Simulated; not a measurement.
# Ti: scans of the energy surface

This session takes Ti and sets out to get the zone-centre phonons and freeze in mode 4 at growing amplitude.

Program: an electronic-structure code. Level of theory: DFT PBEsol, scalar-relativistic, plane waves, PAW. These are calculated values, not measurements.

2 further runs of the same task are left out: 2 set aside as unsound or not needed. Runs told in other sessions of the task aren't counted.

### Step 1. The system as given

Symmetry: P6_3/mmc, No. 194, hexagonal system. Conventional cell: a = 2.900 Å, b = 2.900 Å, c = 4.591 Å, α = 90.00°, β = 90.00°, γ = 120.00°. Around Ti (site symmetry -6m2) lie 12 Ti at 2.84 to 2.90 Å.

Coordinates:

```xyz
2
Lattice="2.9004 0.0000 0.0000 -1.4502 2.5119 0.0000 0.0000 0.0000 4.5910" Properties=species:S:1:pos:R:3 pbc="T T T"
Ti    0.0000    1.6746    1.1477
Ti    1.4502    0.8373    3.4432
```

This cell was relaxed beforehand with the same method: volume 16.72 Å³/atom, gap on the mesh none (metal).

### Step 2. The reference: the undisturbed cell on the scan's mesh

Contents of input.yaml:

```yaml
crystal:
  lattice:
    - [2.9004352003, 0.0, 0.0]
    - [-1.4502176001, 2.5118505655, 0.0]
    - [0.0, 0.0, 4.5909904468]
  atoms:
    - { symbol: Ti, position: [0.3333333333, 0.6666666667, 0.25] }
    - { symbol: Ti, position: [0.6666666667, 0.3333333333, 0.75] }
basis:
  ecutwfc: 420
kpoints:
  mp_grid: { grid: [24, 24, 14] }
hamiltonian:
  xc: pbesol
scf:
  occupations: { method: gaussian, width: 0.15 }
output:
  forces: true
  stress: true
  eigenvalues: true
  write_density: true
  write_potential: true
  elf: true
  volumetric_format: npy
```

Started as:

```sh
> dft run input.yaml --threads 2 --pin off --max-ram 5120MiB --backend cpu --events-out ev --progress --plain --runs-dir out
```

Output, shortened:

```text
Warning: RAYON_NUM_THREADS=2 ignored (pool sized by the plan → 2); use --threads N
[...]
Pseudopotentials: kind: paw
Pseudopotential: Ti, paw, valence charge 12, recommended cutoff 420 eV (normal), Ti.paw
Functional definition: PBEsol
[...]
Crystal: 2 atoms, lattice volume = 33.447 Å³
Basis set: ecut = 420 eV, 627 PW (Γ), exchange–correlation on 40×40×64 points (8 copies of the dense FFT grid, shifted against one another)
Bands: 16, of which v1, the nominal top of the filled ones, is band 12 counted from 1 (11 counted from 0)
Symmetry: 24 space group operations
Space group: P63/mmc (ITA 194), of the structure as read, at distance tolerance 3.2e-5 Å
k-points: 488 of 8064
[...]
SCF iter   1: F=—  HF=-4947.810441 eV  |F-HF|=—  |Δ(HF+E_count)|=         —  Δρ=8.33e-3  dr2=1.76e-2  ethr=1.77e-3  ⟨swp⟩=3.3  Hψ=30237  notcnv=0
[...]
SCF iter   6: F=-4947.804237 eV  HF=-4947.804237 eV  |F-HF|=2.85e-10  |Δ(HF+E_count)|=   2.66e-9  Δρ=1.21e-6  dr2=3.58e-10  ethr=2.69e-11  ⟨swp⟩=3.6  Hψ=36843  notcnv=0
[...]
SCF converged after 6 iterations
Free energy (F): -4947.804237 eV
[...]
E sigma→0 (E₀):  -4947.792857 eV
Entropy (-TS):   -0.022758 eV (-11.379 meV/atom)
Fermi energy:    13.858147 eV
[...]
--- Forces (eV/Å), atoms counted from 1 ---
  atom   1  Ti     0.00000000    -0.00000000     0.00000000
  atom   2  Ti    -0.00000000     0.00000000    -0.00000000
[...]
--- Stress (GPa, compression-positive) ---
        0.048026      -0.000000       0.000000
       -0.000000       0.048026       0.000000
        0.000000       0.000000      -0.003808
  P = ⅓ Tr σ = 0.0307 GPa (0.307 kbar)
--- Band table (eV; the first three rows and the last of 488) ---
  k-point 0: bands = ["-42.6596", "-42.4950", "-19.4182", "-18.6856", "-18.6856", "-18.6005", "-18.5701", "-18.5701", "7.5854", "11.0751", "14.6545", "14.6545", "14.7414", "14.7901", "15.1873", "15.1873"]
[...]
```

It took 3.5 s on 2 threads of AMD EPYC 9R45 (Zen 5), shared host; peak memory 0.55 GiB.

Density in a lattice plane of the grid's cell (edges 2.90 and 4.59 Å, at 0.333 of the third edge), which holds Ti.

Ten even steps from '0' (0.19 e/Å³) to '9' (9.98 e/Å³):
```
0000000000000000
0000000001221000
0000000124554310
0000000247887520
0000000258999631
0000000247898520
0000000024554310
0000000001221000
0000000000000000
0000000000000000
0000000000000000
0000000000000000
0000000000000000
0000000000000000
0000000000000000
0000000000000000
0000000000000000
0000000000000000
0000000000000000
0000000000000000
```
Columns run along the first of these edges and rows up along the second, over one cell in 16 and 20 even steps from the bottom left corner. Atoms in the plane (fractional): Ti at (0.67, 0.75).

ELF in the same plane.

Ten even steps from ' ' (0.04) to '@' (0.71):
```
--==****++--::....::----::......
..--++++==::..::==**####**++::..
..::====::..::==##%%####%%##++::
....----::..--##%%**--::==##%%==
....::::....==####==    ::##%%++
....----::..--##%%**--::==%%%%==
..::====::..::==##%%%%%%%%%%**::
..--++++==::..::==**##%%##++::..
::==****++--::....::------::....
--========----::::::::::::::::--
::::::::::::--==++++****++++==--
............::==**##%%@@%%**==::
..............--++%%@@@@%%**--..
..::----::....::++##@@@@%%**--..
..--====--::..::==##@@@@%%++::..
..::----::....::++##@@@@%%**--..
..............--++%%@@@@%%**--..
............::==**##%%@@%%**==::
--::::::::::--==++++****++++==--
============--::::::::::::::::--
```
Columns run along the first of these edges and rows up along the second, over one cell in 16 and 20 even steps from the bottom left corner. Atoms in the plane (fractional): Ti at (0.67, 0.75).

Both are smooth fields of the valence electrons: close to the nuclei they are not physical.

Outside the cores ELF peaks at 0.76 between the atoms, 2.0 Å from Ti.

The reference gives a free energy of -4947.8042 eV, pressure 0.03 GPa, largest force 0.000 eV/Å and gap on the mesh none (metal).

### Step 3. Variant: mp_grid.grid [8, 8, 5], dispersion d3bjatm

Edit input.yaml of step 2 so:

```diff
@@ -11,5 +11,6 @@
 kpoints:
-  mp_grid: { grid: [24, 24, 14] }
+  mp_grid: { grid: [8, 8, 5] }
 hamiltonian:
   xc: pbesol
+  dispersion: d3bjatm
 scf:
@@ -18,7 +19,3 @@
   forces: true
+  eigenvalues: true
   stress: true
-  eigenvalues: true
-  write_density: true
-  write_potential: true
-  elf: true
-  volumetric_format: npy
```

Started as:

```sh
> dft run input.yaml --threads 2 --pin off --max-ram 5120MiB --backend cpu --events-out ev --progress --plain --runs-dir out
```

Output, shortened:

```text
Warning: RAYON_NUM_THREADS=2 ignored (pool sized by the plan → 2); use --threads N
[...]
[... 3 set-up lines as earlier in the session ...]
[...]
Crystal: 2 atoms, lattice volume = 33.447 Å³
Basis set: ecut = 420 eV, 627 PW (Γ), exchange–correlation on 40×40×64 points (8 copies of the dense FFT grid, shifted against one another)
Bands: 16, of which v1, the nominal top of the filled ones, is band 12 counted from 1 (11 counted from 0)
[... 2 set-up lines as earlier in the session ...]
k-points: 30 of 320
[...]
SCF iter   1: F=—  HF=-4948.939729 eV  |F-HF|=—  |Δ(HF+E_count)|=         —  Δρ=8.56e-3  dr2=1.88e-2  ethr=1.77e-3  ⟨swp⟩=3.4  Hψ=1871  notcnv=0
[...]
SCF iter   6: F=-4948.933008 eV  HF=-4948.933008 eV  |F-HF|=1.40e-10  |Δ(HF+E_count)|=   1.16e-8  Δρ=1.03e-6  dr2=2.22e-10  ethr=1.10e-10  ⟨swp⟩=1.7  Hψ=1477  notcnv=0
[...]
SCF converged after 6 iterations
Free energy (F): -4948.933008 eV
[...]
E sigma→0 (E₀):  -4948.922943 eV
Entropy (-TS):   -0.020129 eV (-10.065 meV/atom)
Fermi energy:    13.865343 eV
[...]
--- Forces (eV/Å), atoms counted from 1 ---
  atom   1  Ti     0.00000000    -0.00000000     0.00000000
  atom   2  Ti    -0.00000000     0.00000000    -0.00000000
[...]
--- Stress (GPa, compression-positive) ---
       -4.817365       0.000000       0.000000
        0.000000      -4.817365       0.000000
        0.000000       0.000000      -4.893812
  P = ⅓ Tr σ = -4.8428 GPa (-48.428 kbar)
--- Band table (eV; the first three rows and the last of 30) ---
  k-point 0: bands = ["-42.6621", "-42.4975", "-19.4234", "-18.6865", "-18.6865", "-18.6059", "-18.5709", "-18.5709", "7.5853", "11.0748", "14.6549", "14.6549", "14.7398", "14.7872", "15.1877", "15.1877"]
[...]
```

Run time: 0.39 s. Hardware: 2 threads of AMD EPYC 9R45 (Zen 5), shared host; peak memory 0.33 GiB.

| run | ending | energy change | pressure (GPa) | gap (eV) | force (eV/Å) | cycles | time |
| --- | --- | --- | --- | --- | --- | --- | --- |
| step 2 | converged | 0 | 0.0 | 0.00 | 0.00 | 6 | 3.5 s |
| variant | converged | -564.4 meV/atom (dispersion and other settings together) | -4.8 | 0.00 | 0.00 | 6 | 0.39 s |

Changing the k-point mesh and dispersion term moves the energy by -564.4 meV/atom, and the pressure goes from 0.0 to -4.8 GPa.

### Step 4. Normal modes

Edit input.yaml of step 2 so:

```diff
@@ -17,8 +17,8 @@
 output:
-  forces: true
-  stress: true
   eigenvalues: true
-  write_density: true
-  write_potential: true
-  elf: true
-  volumetric_format: npy
+phonons:
+  method: fd
+  supercell: [1, 1, 1]
+  amplitude: 0.02
+  eigenvectors: true
+  dielectric: false
```

Started as:

```sh
> dft run input.yaml --threads 2 --pin off --max-ram 5120MiB --backend cpu --events-out ev --progress --plain --runs-dir out
```

Output, shortened:

```text
Warning: RAYON_NUM_THREADS=2 ignored (pool sized by the plan → 2); use --threads N
[...]
[... 3 set-up lines as earlier in the session ...]
[...]
Crystal: 2 atoms, lattice volume = 33.447 Å³
Basis set: ecut = 420 eV, 627 PW (Γ), exchange–correlation on 40×40×64 points (8 copies of the dense FFT grid, shifted against one another)
Bands: 16, of which v1, the nominal top of the filled ones, is band 12 counted from 1 (11 counted from 0)
[... 1 set-up line as earlier in the session ...]
k-points: 488 of 8064
[...]
SCF iter   1: F=—  HF=-4947.810441 eV  |F-HF|=—  |Δ(HF+E_count)|=         —  Δρ=8.33e-3  dr2=1.76e-2  ethr=1.77e-3  ⟨swp⟩=3.3  Hψ=30237  notcnv=0
[...]
Symmetry: 2 space group operations
[...]
  atom   1  Ti     0.00000000    -0.00000000     0.00000000
  atom   2  Ti    -0.00000000     0.00000000    -0.00000000
[...]
--- Band table (eV; the first three rows and the last of 488) ---
  k-point 0: bands = ["-42.6596", "-42.4950", "-19.4182", "-18.6856", "-18.6856", "-18.6005", "-18.5701", "-18.5701", "7.5854", "11.0751", "14.6545", "14.6545", "14.7414", "14.7901", "15.1873", "15.1873"]
[...]
--- Phonons: 2 displaced members + reference (amplitude 0.02 Å, Σ member SCF iterations 14) ---
  symmetry images taken by strict's conditions (phonons.symmetry_images: auto; settled by no image being taken that strict refuses)
  ASR residual: 1.153e-4 → 0.000e0 eV/Å²; symmetrization residual: 3.997e-15 eV/Å²
  largest component of a force at the reference: 3.7e-16 eV/Å
  ASR residual per site (eV/Å²): 1.15e-4 1.15e-4
  Γ frequencies (cm⁻¹): 0.00 0.00 0.00 124.73 124.73 196.23
  density of states and harmonic sums: on the 24×24×14 q-mesh, interpolated from the force constants of a 1×1×1 supercell (no non-analytic term)
  largest difference from the sums on the solved wave vectors: F 6.15e-1 eV, S 8.73e-4 and C_V 2.58e-4 eV/K
[...]
```

It took 34 s on 2 threads of AMD EPYC 9R45 (Zen 5), shared host; peak memory 1.6 GiB.

The modes, lowest first (cm⁻¹, without the LO–TO term): 1: 0, 2: 0, 3: 0, 4: 125, 5: 125, 6: 196. Three modes near zero are the rigid translations.

### Step 5. Next: a frozen normal mode

Mode 4 of the phonon run on this cell, counted from the lowest, is frozen in: each atom moves by x times its row below, so x is the largest displacement.

```
atom      ux      uy     uz
 Ti1  -0.707  -0.707  0.000
 Ti2   0.707   0.707  0.000
```

### Step 6. At x = -0.200 Å

Contents of input.yaml:

```yaml
crystal:
  lattice:
    - [2.9004352003, 0.0, 0.0]
    - [-1.4502176001, 2.5118505655, 0.0]
    - [0.0, 0.0, 4.5909904468]
  atoms:
    - { symbol: Ti, position: [0.410242831, 0.7229683266, 0.25] }
    - { symbol: Ti, position: [0.589757169, 0.2770316734, 0.75] }
basis:
  ecutwfc: 420
kpoints:
  mp_grid: { grid: [24, 24, 14] }
hamiltonian:
  xc: pbesol
scf:
  occupations: { method: gaussian, width: 0.15 }
output:
  forces: true
  stress: true
  eigenvalues: true
```

Started as:

```sh
> dft run input.yaml --threads 2 --pin off --max-ram 5120MiB --backend cpu --events-out ev --progress --plain --runs-dir out
```

Output, shortened:

```text
Warning: RAYON_NUM_THREADS=2 ignored (pool sized by the plan → 2); use --threads N
[...]
[... 3 set-up lines as earlier in the session ...]
[...]
Crystal: 2 atoms, lattice volume = 33.447 Å³
Basis set: ecut = 420 eV, 627 PW (Γ), exchange–correlation on 40×40×64 points (8 copies of the dense FFT grid, shifted against one another)
Bands: 16, of which v1, the nominal top of the filled ones, is band 12 counted from 1 (11 counted from 0)
Symmetry: 4 space group operations
Space group: P21/m (ITA 11), of the structure as read, at distance tolerance 3.2e-5 Å
k-points: 2320 of 8064
[...]
SCF iter   1: F=—  HF=-4947.719523 eV  |F-HF|=—  |Δ(HF+E_count)|=         —  Δρ=6.91e-3  dr2=1.16e-2  ethr=1.77e-3  ⟨swp⟩=3.3  Hψ=146513  notcnv=0
[...]
SCF iter   6: F=-4947.715476 eV  HF=-4947.715476 eV  |F-HF|=2.47e-10  |Δ(HF+E_count)|=   1.54e-9  Δρ=2.74e-6  dr2=1.63e-9  ethr=1.29e-10  ⟨swp⟩=2.0  Hψ=120135  notcnv=0
[...]
SCF converged after 6 iterations
Free energy (F): -4947.715476 eV
[...]
E sigma→0 (E₀):  -4947.698880 eV
Entropy (-TS):   -0.033191 eV (-16.596 meV/atom)
Fermi energy:    13.734729 eV
[...]
--- Forces (eV/Å), atoms counted from 1 ---
  atom   1  Ti    -0.25045053    -0.25832532     0.00000000
  atom   2  Ti     0.25045053     0.25832532     0.00000000
[...]
--- Stress (GPa, compression-positive) ---
       -4.083843      -1.875212       0.000000
       -1.875212       1.381265       0.000000
        0.000000       0.000000       0.881577
  P = ⅓ Tr σ = -0.6070 GPa (-6.070 kbar)
--- Band table (eV; the first three rows and the last of 2320) ---
  k-point 0: bands = ["-42.6396", "-42.4586", "-19.4133", "-18.7264", "-18.6121", "-18.6061", "-18.5203", "-18.5137", "7.5962", "11.1032", "14.1616", "14.4973", "14.7698", "14.9850", "14.9917", "15.3161"]
[...]
```

Run time: 12 s. Hardware: 2 threads of AMD EPYC 9R45 (Zen 5), shared host; peak memory 1.3 GiB.

### Step 7. x = 0.150 Å

Edit input.yaml of step 6 so:

```diff
@@ -6,4 +6,4 @@
   atoms:
-    - { symbol: Ti, position: [0.410242831, 0.7229683266, 0.25] }
-    - { symbol: Ti, position: [0.589757169, 0.2770316734, 0.75] }
+    - { symbol: Ti, position: [0.2756512101, 0.6244404217, 0.25] }
+    - { symbol: Ti, position: [0.7243487899, 0.3755595783, 0.75] }
 basis:
```

Started as:

```sh
> dft run input.yaml --threads 2 --pin off --max-ram 5120MiB --backend cpu --events-out ev --progress --plain --runs-dir out
```

Output, shortened:

```text
Warning: RAYON_NUM_THREADS=2 ignored (pool sized by the plan → 2); use --threads N
[...]
[... 3 set-up lines as earlier in the session ...]
[...]
Crystal: 2 atoms, lattice volume = 33.447 Å³
Basis set: ecut = 420 eV, 627 PW (Γ), exchange–correlation on 40×40×64 points (8 copies of the dense FFT grid, shifted against one another)
Bands: 16, of which v1, the nominal top of the filled ones, is band 12 counted from 1 (11 counted from 0)
[... 2 set-up lines as earlier in the session ...]
k-points: 2320 of 8064
[...]
SCF iter   1: F=—  HF=-4947.752168 eV  |F-HF|=—  |Δ(HF+E_count)|=         —  Δρ=7.20e-3  dr2=1.33e-2  ethr=1.77e-3  ⟨swp⟩=3.3  Hψ=145562  notcnv=0
[...]
SCF iter   6: F=-4947.747690 eV  HF=-4947.747690 eV  |F-HF|=1.25e-10  |Δ(HF+E_count)|=   2.77e-8  Δρ=1.65e-6  dr2=4.93e-10  ethr=1.73e-10  ⟨swp⟩=2.0  Hψ=117069  notcnv=0
[...]
SCF converged after 6 iterations
Free energy (F): -4947.747690 eV
[...]
E sigma→0 (E₀):  -4947.733037 eV
Entropy (-TS):   -0.029306 eV (-14.653 meV/atom)
Fermi energy:    13.773618 eV
[...]
--- Forces (eV/Å), atoms counted from 1 ---
  atom   1  Ti     0.24224660     0.22538953     0.00000000
  atom   2  Ti    -0.24224660    -0.22538953     0.00000000
[...]
--- Stress (GPa, compression-positive) ---
        1.321791       2.960809       0.000000
        2.960809      -3.443101       0.000000
        0.000000       0.000000       0.502878
  P = ⅓ Tr σ = -0.5395 GPa (-5.395 kbar)
--- Band table (eV; the first three rows and the last of 2320) ---
  k-point 0: bands = ["-42.6573", "-42.4783", "-19.4330", "-18.7196", "-18.6406", "-18.6136", "-18.5441", "-18.5437", "7.5947", "11.1158", "14.4194", "14.5849", "14.7617", "14.8240", "15.0219", "15.1830"]
[...]
```

It took 12 s on 2 threads of AMD EPYC 9R45 (Zen 5), shared host; peak memory 1.3 GiB.

### Step 8. Variant: symmetry.detect false, mp_grid.grid [19, 19, 11], mp_grid.shift [0.5, 0.5, 0.5]

Edit input.yaml of step 7 so:

```diff
@@ -8,2 +8,3 @@
     - { symbol: Ti, position: [0.7243487899, 0.3755595783, 0.75] }
+  symmetry: { detect: false }
 basis:
@@ -11,3 +12,3 @@
 kpoints:
-  mp_grid: { grid: [24, 24, 14] }
+  mp_grid: { grid: [19, 19, 11], shift: [0.5, 0.5, 0.5] }
 hamiltonian:
@@ -18,3 +19,3 @@
   forces: true
+  eigenvalues: true
   stress: true
-  eigenvalues: true
```

Started as:

```sh
> dft run input.yaml --threads 2 --pin off --max-ram 5120MiB --backend cpu --events-out ev --progress --plain --runs-dir out
```

Output, shortened:

```text
Warning: RAYON_NUM_THREADS=2 ignored (pool sized by the plan → 2); use --threads N
[...]
[... 3 set-up lines as earlier in the session ...]
[...]
Crystal: 2 atoms, lattice volume = 33.447 Å³
Basis set: ecut = 420 eV, 627 PW (Γ), exchange–correlation on 40×40×64 points (8 copies of the dense FFT grid, shifted against one another)
Bands: 16, of which v1, the nominal top of the filled ones, is band 12 counted from 1 (11 counted from 0)
Symmetry: 1 space group operations
k-points: 1986 of 3971 (time reversal used)
[...]
SCF iter   1: F=—  HF=-4947.752250 eV  |F-HF|=—  |Δ(HF+E_count)|=         —  Δρ=7.20e-3  dr2=1.33e-2  ethr=1.77e-3  ⟨swp⟩=3.3  Hψ=124439  notcnv=0
[...]
SCF iter   6: F=-4947.747715 eV  HF=-4947.747716 eV  |F-HF|=4.22e-8  |Δ(HF+E_count)|=   3.71e-8  Δρ=6.15e-6  dr2=4.97e-8  ethr=2.14e-10  ⟨swp⟩=2.0  Hψ=112436  notcnv=0
[...]
SCF converged after 6 iterations
Free energy (F): -4947.747715 eV
[...]
E sigma→0 (E₀):  -4947.733109 eV
Entropy (-TS):   -0.029213 eV (-14.607 meV/atom)
Fermi energy:    13.773581 eV
[...]
--- Forces (eV/Å), atoms counted from 1 ---
  atom   1  Ti     0.24151615     0.22505596     0.00035739
  atom   2  Ti    -0.24151611    -0.22505599    -0.00035730
[...]
--- Stress (GPa, compression-positive) ---
        1.320879       2.962496       0.000032
        2.962496      -3.445914       0.000057
        0.000032       0.000057       0.502912
  P = ⅓ Tr σ = -0.5407 GPa (-5.407 kbar)
--- Band table (eV; the first three rows and the last of 1986) ---
  k-point 0: bands = ["-42.6539", "-42.4781", "-19.4236", "-18.7266", "-18.6506", "-18.6159", "-18.5557", "-18.5466", "7.6737", "11.1573", "14.3366", "14.5470", "14.6655", "14.8462", "15.0381", "15.1679"]
[...]
```

It took 15 s on 2 threads of AMD EPYC 9R45 (Zen 5), shared host; peak memory 1.4 GiB.

| run | ending | energy change | pressure (GPa) | gap (eV) | force (eV/Å) | cycles | time |
| --- | --- | --- | --- | --- | --- | --- | --- |
| step 7 | converged | 0 | -0.5 | 0.00 | 0.33 | 6 | 12 s |
| variant | converged | 0.0 meV/atom | -0.5 | 0.00 | 0.33 | 6 | 15 s |

Changing the use of symmetry and k-point mesh hardly moves the energy: 0.0 meV/atom.

### Step 9. Point x = -0.100 Å

Edit input.yaml of step 7 so:

```diff
@@ -6,4 +6,4 @@
   atoms:
-    - { symbol: Ti, position: [0.2756512101, 0.6244404217, 0.25] }
-    - { symbol: Ti, position: [0.7243487899, 0.3755595783, 0.75] }
+    - { symbol: Ti, position: [0.3717880822, 0.6948174966, 0.25] }
+    - { symbol: Ti, position: [0.6282119178, 0.3051825034, 0.75] }
 basis:
```

Started as:

```sh
> dft run input.yaml --threads 2 --pin off --max-ram 5120MiB --backend cpu --events-out ev --progress --plain --runs-dir out
```

Output, shortened:

```text
Warning: RAYON_NUM_THREADS=2 ignored (pool sized by the plan → 2); use --threads N
[...]
[... 3 set-up lines as earlier in the session ...]
[...]
Crystal: 2 atoms, lattice volume = 33.447 Å³
Basis set: ecut = 420 eV, 627 PW (Γ), exchange–correlation on 40×40×64 points (8 copies of the dense FFT grid, shifted against one another)
Bands: 16, of which v1, the nominal top of the filled ones, is band 12 counted from 1 (11 counted from 0)
[... 2 set-up lines as earlier in the session ...]
k-points: 2320 of 8064
[...]
SCF iter   1: F=—  HF=-4947.784093 eV  |F-HF|=—  |Δ(HF+E_count)|=         —  Δρ=7.91e-3  dr2=1.57e-2  ethr=1.77e-3  ⟨swp⟩=3.3  Hψ=144657  notcnv=0
[...]
the search or the solves at the SCF's close seem to have found levels that the self-consistency loop had missed (the run counts 1). By its estimate they hold under 1e-12 electrons; where the run keeps them, the occupations were computed again with them
[...]
SCF converged after 6 iterations
Free energy (F): -4947.778600 eV
[...]
E sigma→0 (E₀):  -4947.765289 eV
Entropy (-TS):   -0.026622 eV (-13.311 meV/atom)
Fermi energy:    13.820507 eV
[...]
--- Forces (eV/Å), atoms counted from 1 ---
  atom   1  Ti    -0.16553943    -0.17867468     0.00000000
  atom   2  Ti     0.16553943     0.17867468     0.00000000
[...]
--- Stress (GPa, compression-positive) ---
       -2.073847      -1.486956       0.000000
       -1.486956       1.404741       0.000000
        0.000000       0.000000       0.199038
  P = ⅓ Tr σ = -0.1567 GPa (-1.567 kbar)
--- Band table (eV; the first three rows and the last of 2320) ---
  k-point 0: bands = ["-42.6540", "-42.4845", "-19.4171", "-18.7135", "-18.6469", "-18.5917", "-18.5751", "-18.5468", "7.5886", "11.0838", "14.5391", "14.5650", "14.7501", "14.7927", "15.2152", "15.2199"]
[...]
```

Run time: 16 s. Hardware: 2 threads of AMD EPYC 9R45 (Zen 5), shared host; peak memory 1.3 GiB.

[end of part 1 of 2]
